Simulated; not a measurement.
**Molecular dynamics of HfFeSi**

The input (input.yaml):

```yaml
accuracy: low
crystal:
  lattice:
    - [-6.42312, -4.035837, 0.0]
    - [6.42312, -4.035837, 0.0]
    - [0.0, 0.0, 6.940232]
  atoms:
    - { symbol: Hf, position: [0.93711585, 0.99632613, 0.34354946] }
    - { symbol: Hf, position: [0.13972125, 0.75756869, 0.19930179] }
    - { symbol: Hf, position: [0.13022303, 0.19322084, 0.72001401] }
    - { symbol: Hf, position: [0.87249766, 0.4444265, 0.81586363] }
    - { symbol: Fe, position: [0.29548107, 0.48146203, 0.91241893] }
    - { symbol: Fe, position: [0.03108637, 0.71803328, 0.61015199] }
    - { symbol: Fe, position: [0.67397539, 0.59564381, 0.04357108] }
    - { symbol: Fe, position: [1.01046161, 0.359328, 0.41030209] }
    - { symbol: Si, position: [0.22480812, 0.51933053, 0.64289862] }
    - { symbol: Si, position: [0.98445562, 0.86954624, 0.87550295] }
    - { symbol: Si, position: [0.84763944, 0.53241981, 0.34559271] }
    - { symbol: Si, position: [0.03555602, 0.2947982, 0.06583793] }
    - { symbol: Hf, position: [0.33939609, 0.43126311, 0.2985038] }
    - { symbol: Hf, position: [0.6434359, 0.20854918, 0.18948816] }
    - { symbol: Hf, position: [0.63446132, 0.64108163, 0.6769575] }
    - { symbol: Hf, position: [0.42945601, 0.91077752, 0.81152169] }
    - { symbol: Fe, position: [0.79413381, 1.01209306, 0.96777992] }
    - { symbol: Fe, position: [0.57870499, 0.26882401, 0.55897419] }
    - { symbol: Fe, position: [0.22106123, 0.11122309, 0.06466501] }
    - { symbol: Fe, position: [0.45245334, 0.79857363, 0.47575856] }
    - { symbol: Si, position: [0.73126411, 0.09941523, 0.57501127] }
    - { symbol: Si, position: [0.47573392, 0.31565979, 0.86966823] }
    - { symbol: Si, position: [0.29164986, 1.02479829, 0.43499291] }
    - { symbol: Si, position: [0.54478131, 0.77328151, 0.11483666] }
basis:
  ecutwfc: 420.0
kpoints:
  mp_grid: { grid: [2, 2, 2] }
hamiltonian:
  xc: pbe
scf:
  occupations: { method: fermi_dirac, width: 0.3 }
  lower_state_search: "off"
md:
  timestep: 2
  n_steps: 170
  ensemble: npt_langevin
  temperature: 2450.0
  initial_velocities: maxwell_boltzmann
  seed: 211748
  friction: 0.005
  pressure: 20.0
  fix_cell: []
```

Command:

```bash
$ dft run input.yaml --threads 4 --pin off --max-ram 10240MiB --backend cpu --events-out ev --progress --plain --runs-dir out
```

It goes on from the last frame of an earlier run, with new velocities.

Output, in part (step lines):

```
md step     0: t =     0.00 fs  T =  2347.9 K  F+E_penalty+E_count = -166711.16383444 eV  E_kin = 7.283801 eV  conserved = -166660.20640481 eV  P_inst = 11.5130 GPa  V = 359.8186 Å³  selection 1  (11 SCF iters)
md step     1: t =     2.00 fs  T =  2294.0 K  F+E_penalty+E_count = -166711.01125298 eV  E_kin = 7.116597 eV  conserved = -166660.20606233 eV  P_inst = 11.7367 GPa  V = 359.8291 Å³  selection 1  (10 SCF iters)
md step     2: t =     4.00 fs  T =  2190.4 K  F+E_penalty+E_count = -166710.93554431 eV  E_kin = 6.795283 eV  conserved = -166660.20533374 eV  P_inst = 11.8311 GPa  V = 359.8319 Å³  selection 1  (10 SCF iters)
md step     3: t =     6.00 fs  T =  2342.9 K  F+E_penalty+E_count = -166710.93805235 eV  E_kin = 7.268130 eV  conserved = -166660.20541906 eV  P_inst = 12.1254 GPa  V = 359.7161 Å³  selection 1  (10 SCF iters)
md step     4: t =     8.00 fs  T =  2539.7 K  F+E_penalty+E_count = -166711.01835924 eV  E_kin = 7.878656 eV  conserved = -166660.20520413 eV  P_inst = 12.4440 GPa  V = 359.4344 Å³  selection 1  (10 SCF iters)
md step     5: t =    10.00 fs  T =  2516.3 K  F+E_penalty+E_count = -166711.18594901 eV  E_kin = 7.806273 eV  conserved = -166660.20359599 eV  P_inst = 12.5065 GPa  V = 359.0351 Å³  selection 1  (7 SCF iters)
md step     6: t =    12.00 fs  T =  2705.1 K  F+E_penalty+E_count = -166711.44278421 eV  E_kin = 8.391820 eV  conserved = -166660.20486554 eV  P_inst = 12.6871 GPa  V = 358.5691 Å³  selection 1  (8 SCF iters)
md step     7: t =    14.00 fs  T =  2680.5 K  F+E_penalty+E_count = -166711.74116350 eV  E_kin = 8.315434 eV  conserved = -166660.20608951 eV  P_inst = 12.6203 GPa  V = 358.0704 Å³  selection 1  (8 SCF iters)
[... lines left out ...]
```

The steps, from the saved trajectory:

```csv
time (fs),T (K),potential energy less start (eV),conserved less start (meV/atom),P (GPa),volume (Å³)
0.0,2348,0.000,0.00,11.5,359.8
10.0,2516,-0.022,0.12,12.5,359.0
20.0,2973,-1.460,-0.08,12.7,356.5
30.0,2987,-2.236,-0.18,13.3,353.2
40.0,2832,-1.081,-0.05,16.2,348.4
50.0,2495,0.468,0.13,19.1,343.7
60.0,2906,0.254,-0.07,21.2,339.3
70.0,3331,-0.297,-0.04,23.4,335.4
80.0,3620,-1.487,-0.12,24.5,332.9
90.0,3834,-2.081,-0.37,25.4,330.8
100.0,3528,-0.777,-0.09,27.0,329.5
110.0,3033,-0.080,0.01,27.5,328.9
120.0,3091,-0.918,-0.12,26.8,328.7
130.0,3072,-0.991,-0.36,25.9,329.4
140.0,2509,0.602,0.17,25.9,330.8
150.0,2755,0.416,0.07,24.5,332.9
160.0,3224,-1.102,-0.23,21.5,336.0
170.0,2497,-1.382,-0.21,19.4,338.6
180.0,2207,-0.714,0.24,19.5,340.3
190.0,2243,-1.226,0.00,19.0,341.3
200.0,2490,-1.416,0.21,18.3,342.5
210.0,2555,-2.176,0.08,16.8,343.4
220.0,2860,-2.706,-0.04,15.5,344.3
230.0,2777,-2.595,0.20,14.8,345.1
240.0,3192,-3.521,0.02,14.5,345.3
250.0,3202,-4.302,-0.23,14.5,345.0
260.0,2820,-2.740,-0.13,16.5,344.8
270.0,2245,-0.609,0.60,18.7,344.2
280.0,2791,-2.402,-0.25,17.4,343.2
290.0,2863,-2.489,-0.27,17.3,342.3
300.0,2323,-0.619,0.10,19.5,340.7
310.0,2572,0.027,0.17,21.8,338.3
320.0,3229,-1.583,-0.27,21.5,337.0
330.0,3907,-3.371,-0.59,21.2,335.9
340.0,3007,-1.248,-0.20,23.3,334.9
```

All steps were run. The conserved energy stayed within 0.67 meV per atom of its start (net change -0.2 meV per atom), so the integration is sound. The mean temperature of the second half is 13 % above the set value. A run of 0.34 ps of so small a system gives no equilibrium averages. Spin polarisation was left off. Limits of this set-up: coarse k mesh, magnetic elements without spin, low accuracy level. The cell's volume went from 360 to 335 Å³.

Mean squared displacements from the first frame to the last, about the centre of mass, the cell's change included: Hf 0.18 Å², Fe 0.16 Å², Si 0.22 Å².

Last frame:

```xyz
24
Lattice="-6.3033 -3.7534 -0.2535 6.3083 -3.7614 0.0945 0.1880 0.1368 7.0750" Properties=species:S:1:pos:R:3
Hf 0.883 -7.167 2.012
Hf 3.771 -3.045 1.065
Hf 0.483 -1.243 4.511
Hf -2.530 -5.319 5.333
Fe 1.340 -3.393 6.093
Fe 4.713 -2.883 3.849
Fe -0.423 -5.142 -0.136
Fe -3.707 -4.981 2.897
Si 2.391 -3.187 4.003
Si -0.977 -7.096 6.223
Si -1.044 -5.110 2.020
Si 1.870 -1.211 0.462
Hf 0.686 -3.154 2.001
Hf -2.640 -3.003 0.878
Hf 0.498 -5.202 4.397
Hf 3.619 -4.780 5.691
Fe 1.515 -6.699 6.242
Fe -1.815 -2.979 3.727
Fe -0.679 -1.502 0.175
Fe 2.796 -5.103 2.893
Si -3.816 -3.294 4.202
Si -0.867 -3.057 5.896
Si 4.945 -5.217 2.541
Si 1.696 -5.078 0.539
```

Time of the run: 32 min on 4 threads of AMD EPYC 7R43 64-Core Processor (Zen 3), on a shared host, peak memory 2.5 GiB.
